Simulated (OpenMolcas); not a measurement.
# Re⁴⁺ among point charges: CASSCF and CASPT2 levels and susceptibility

Aim: the splitting of the states of Re⁴⁺ in the field of 6 point charges, its lowest levels with spin-orbit coupling and its magnetic susceptibility.

Program: OpenMolcas 26.06. Level of theory: state-averaged CASSCF and CASPT2, spin-orbit coupling by RASSI with atomic mean-field integrals. These are calculated values, not measurements, unless marked.

## 1. What is computed

- Species: Re⁴⁺ (rhenium, Z = 75, 71 electrons)
- Basis: ANO-RCC-VDZP [7s6p4d2f1g], 68 functions
- Scalar Hamiltonian: DKH2, point nucleus
- Inactive shells: 1s 2s 2p 3s 3p 3d 4s 4p 4d 4f 5s 5p
- Active space: 3 electrons in 5 orbitals (5d)
- Some configurations of this space: 5d³
- Orbitals: optimised for each spin and parity, averaged over all roots

The outer shells:

5d3
```
5d [↑ ][↑ ][↑ ][  ][  ]
```

The ion sits among 6 point charges of -1.7 e arranged as an octahedron (Oh), 1.87 Å from the ion.

The work runs as a chain of OpenMolcas steps in one folder; each step below is one input file. Labels, J, g values, rates, χT and fits are worked out afterwards by a script from the matrices that RASSI stores. The input lists half of the charges; inversion (Group=XYZ) makes the rest.

## 2. Basis and integrals

The input, a.inp:

```
&GATEWAY
Coord
1

Re 0.0 0.0 0.0
Basis=ANO-RCC-VDZP
Group=XYZ
NoMove
AngMom=0.0 0.0 0.0
AMFI
XField
3 Angstrom 0
1.870000 0.000000 0.000000 -1.700000
0.000000 1.870000 0.000000 -1.700000
0.000000 0.000000 1.870000 -1.700000
&SEWARD
```

Started as:

```sh
$ OMP_NUM_THREADS=1 MOLCAS_MEM=1689 MOLCAS_PROJECT=a pymolcas a.inp > a.log
```

Log:

```text
Basis set label: RE.ANO-RCC...7S6P4D2F1G.

      Electronic valence basis set:
      ------------------
      Associated Effective Charge  75.000000 au
      Associated Actual Charge     75.000000 au
      Nuclear Model: Point charge

      Shell  nPrim  nBasis  Cartesian Spherical Contaminant
         s      24       7        X
         p      21       6        X
         d      15       4                 X
         f      11       2                 X
         g       4       1                 X
                  Relativistic Douglas-Kroll-Hess integrals:
                    - DKH order of Hamiltonian: 2
                    - DKH order of Properties : 0
                  Atomic mean-field integrals
```

## 3. CASSCF: quartets of even parity, 10 roots

The input, a.inp:

```
&RASSCF
FileOrb=start.orb
Symmetry=1
Spin=4
nActEl=3 0 0
Inactive=15 19
Ras2=5 0
CIRoot=10 10 1
SDav=10
CIMx=300
Iter=120 100
PrWF=0.3
OrbListing=Nothing
MaxOrb=0
>>> COPY $Project.JobIph JOB001
```

Started as:

```sh
$ OMP_NUM_THREADS=1 MOLCAS_MEM=1689 MOLCAS_PROJECT=a pymolcas a.inp > a.log
```

start.orb holds the contracted functions of the basis, ordered by shell, or the orbitals of the step before.

Log:

```text
Wave function specifications:
      -----------------------------

      Number of closed shell electrons          68
      Number of electrons in active shells       3
      Max number of holes in RAS1 space          0
      Max nr of electrons in RAS3 space          0
      Number of inactive orbitals               34
      Number of active orbitals                  5
      Number of secondary orbitals              29
      Spin quantum number                      1.5
      State symmetry                             1
Orbital specifications:
      -----------------------

      Symmetry species                           1   2
                                                ag  au
      Frozen orbitals                            0   0
      Inactive orbitals                         15  19
      Active orbitals                            5   0
      RAS1 orbitals                              0   0
      RAS2 orbitals                              5   0
      RAS3 orbitals                              0   0
      Secondary orbitals                        16  13
      Deleted orbitals                           0   0
      Number of basis functions                 36  32
      Number of CSFs                            10
      Number of root(s) required                10
      Iter CI   SX   CI       RASSCF       Energy    max ROT     max BLB   max BLB  Level Ln srch  Step   QN
          iter iter root      energy       change     param      element    value   shift minimum  type update
 Nr of preliminary CI iterations:   1
      Total energies have been shifted. Add               -16000.00 au
        1   1    6    0  -684.72870682    0.00E+00   1.94E-01*  17  20 2  2.41E-01*  0.27   0.00    SX    NO
        2   1    6    0  -684.86935545   -1.41E-01* -1.73E-02   11  27 2 -1.83E-01*  0.34   0.00    SX    NO
        3   1    6    0  -684.88131571   -1.20E-02*  2.09E-02   13  29 2  1.19E-01*  0.31   0.00    SX    NO
        4   1    6    0  -684.88558295   -4.27E-03*  1.14E-02   11  27 2 -8.38E-02*  0.34   0.00    SX    NO
        5   1    5    0  -684.88764634   -2.06E-03*  4.60E-03   13  29 2  5.99E-02*  0.32   0.59    LS   YES
        6   1    5    0  -684.88971250   -2.07E-03*  8.91E-04   13  29 2  1.77E-03*  0.33   1.03    QN   YES
        7   1    4    0  -684.88971629   -3.79E-06*  2.39E-04   18  24 2  2.45E-04*  0.33   1.15    QN   YES
        8   1    3    0  -684.88971642   -1.31E-07*  1.56E-05    9  25 2 -2.91E-05   0.33   1.07    QN   YES
        9   1    3    0  -684.88971642   -1.18E-09   5.07E-07   18  21 2 -2.95E-06   0.33   1.05    QN   YES
      Convergence after  9 iterations
       10   1    3    0  -684.88971642   -1.09E-11   5.07E-07   18  21 2 -3.54E-07   0.33   1.05    QN   YES
      Natural orbitals and occupation numbers for root  1
      sym 1:   1.000000   1.000000   0.000000   1.000000   0.000000
      Natural orbitals and occupation numbers for root  2
      sym 1:   0.139621   1.000000   0.139621   0.860379   0.860379
      Natural orbitals and occupation numbers for root  3
      sym 1:   1.000000   0.093436   0.093436   0.906564   0.906564
::    RASSCF root number  1 Total energy: -16684.99257973
::    RASSCF root number  2 Total energy: -16684.92105858
::    RASSCF root number  3 Total energy: -16684.92105858
::    RASSCF root number  4 Total energy: -16684.92105858
::    RASSCF root number  5 Total energy: -16684.88627056
::    RASSCF root number  6 Total energy: -16684.88627056
::    RASSCF root number  7 Total energy: -16684.88627056
::    RASSCF root number  8 Total energy: -16684.82753235
::    RASSCF root number  9 Total energy: -16684.82753235
::    RASSCF root number 10 Total energy: -16684.82753235
```

## 4. Reference wave functions, doublets of even parity, 40 roots

The input, a.inp:

```
&RASSCF
FileOrb=start.orb
Symmetry=1
Spin=2
nActEl=3 0 0
Inactive=15 19
Ras2=5 0
CIRoot=40 40 1
SDav=40
CIMx=300
Iter=120 100
PrWF=0.3
OrbListing=Nothing
MaxOrb=0
>>> COPY $Project.JobIph JOB002
```

Started as:

```sh
$ OMP_NUM_THREADS=1 MOLCAS_MEM=1689 MOLCAS_PROJECT=a pymolcas a.inp > a.log
```

Log:

```text
Wave function specifications:
      -----------------------------

      Number of closed shell electrons          68
      Number of electrons in active shells       3
      Max number of holes in RAS1 space          0
      Max nr of electrons in RAS3 space          0
      Number of inactive orbitals               34
      Number of active orbitals                  5
      Number of secondary orbitals              29
      Spin quantum number                      0.5
      State symmetry                             1
Orbital specifications:
      -----------------------

      Symmetry species                           1   2
                                                ag  au
      Frozen orbitals                            0   0
      Inactive orbitals                         15  19
      Active orbitals                            5   0
      RAS1 orbitals                              0   0
      RAS2 orbitals                              5   0
      RAS3 orbitals                              0   0
      Secondary orbitals                        16  13
      Deleted orbitals                           0   0
      Number of basis functions                 36  32
      Number of CSFs                            40
      Number of root(s) required                40
      Iter CI   SX   CI       RASSCF       Energy    max ROT     max BLB   max BLB  Level Ln srch  Step   QN
          iter iter root      energy       change     param      element    value   shift minimum  type update
 Nr of preliminary CI iterations:   1
      Total energies have been shifted. Add               -16000.00 au
        1   1    4    0  -684.80456956    0.00E+00  -8.60E-03   18  25 1 -7.62E-03*  0.31   0.00    SX    NO
        2   1    5    0  -684.80497722   -4.08E-04*  7.60E-04   17  23 2 -4.90E-03*  0.30   0.00    SX    NO
        3   1    5    0  -684.80499483   -1.76E-05*  5.83E-04   14  29 2 -2.94E-03*  0.30   0.00    SX    NO
        4   1    5    0  -684.80499793   -3.10E-06* -1.96E-04   10  27 2  2.09E-03*  0.30   0.00    SX    NO
        5   1    5    0  -684.80499921   -1.28E-06* -8.17E-05   14  29 2 -1.52E-03*  0.30   0.58    LS   YES
        6   1    4    0  -684.80500054   -1.33E-06*  3.20E-05   17  20 2  8.06E-05   0.30   1.00    QN   YES
        7   1    3    0  -684.80500056   -1.34E-08*  9.75E-06   17  20 2  2.10E-05   0.30   1.32    QN   YES
        8   1    2    0  -684.80500056   -8.48E-10   1.26E-07   17  20 2  3.44E-07   0.30   1.00    QN   YES
      Convergence after  8 iterations
        9   1    2    0  -684.80500056    3.27E-11   1.26E-07   17  23 2  8.00E-08   0.30   1.00    QN   YES
      Natural orbitals and occupation numbers for root  1
      sym 1:   0.966240   0.995848   0.031687   0.999476   0.006749
      Natural orbitals and occupation numbers for root  2
      sym 1:   0.978528   1.008136   0.006749   0.974900   0.031687
      Natural orbitals and occupation numbers for root  3
      sym 1:   0.995445   0.996108   0.011353   0.977172   0.019922
::    RASSCF root number  1 Total energy: -16684.92314802
::    RASSCF root number  2 Total energy: -16684.92314802
::    RASSCF root number  3 Total energy: -16684.91981499
::    RASSCF root number  4 Total energy: -16684.91981499
::    RASSCF root number  5 Total energy: -16684.91981499
::    RASSCF root number  6 Total energy: -16684.89018659
::    RASSCF root number  7 Total energy: -16684.89018659
::    RASSCF root number  8 Total energy: -16684.89018659
::    RASSCF root number  9 Total energy: -16684.86298729
::    RASSCF root number 10 Total energy: -16684.84965294
::    RASSCF root number 11 Total energy: -16684.84965294
::    RASSCF root number 12 Total energy: -16684.84965294
::    RASSCF root number 13 Total energy: -16684.84875502
::    RASSCF root number 14 Total energy: -16684.84875502
::    RASSCF root number 15 Total energy: -16684.84875502
::    RASSCF root number 16 Total energy: -16684.84124925
::    RASSCF root number 17 Total energy: -16684.84124925
::    RASSCF root number 18 Total energy: -16684.82264045
::    RASSCF root number 19 Total energy: -16684.82264045
::    RASSCF root number 20 Total energy: -16684.82264045
::    RASSCF root number 21 Total energy: -16684.79679312
::    RASSCF root number 22 Total energy: -16684.79679312
::    RASSCF root number 23 Total energy: -16684.79679312
::    RASSCF root number 24 Total energy: -16684.78945602
::    RASSCF root number 25 Total energy: -16684.77609139
::    RASSCF root number 26 Total energy: -16684.77609139
::    RASSCF root number 27 Total energy: -16684.77609139
::    RASSCF root number 28 Total energy: -16684.76462153
::    RASSCF root number 29 Total energy: -16684.76462153
::    RASSCF root number 30 Total energy: -16684.76462153
```

(Continued in part 2 of 2.)

Of two timed runs behind this, the shorter took 6.2 s of wall time and the longer 9 s, on one thread of Arm Neoverse V2. The hosts were shared with other jobs.
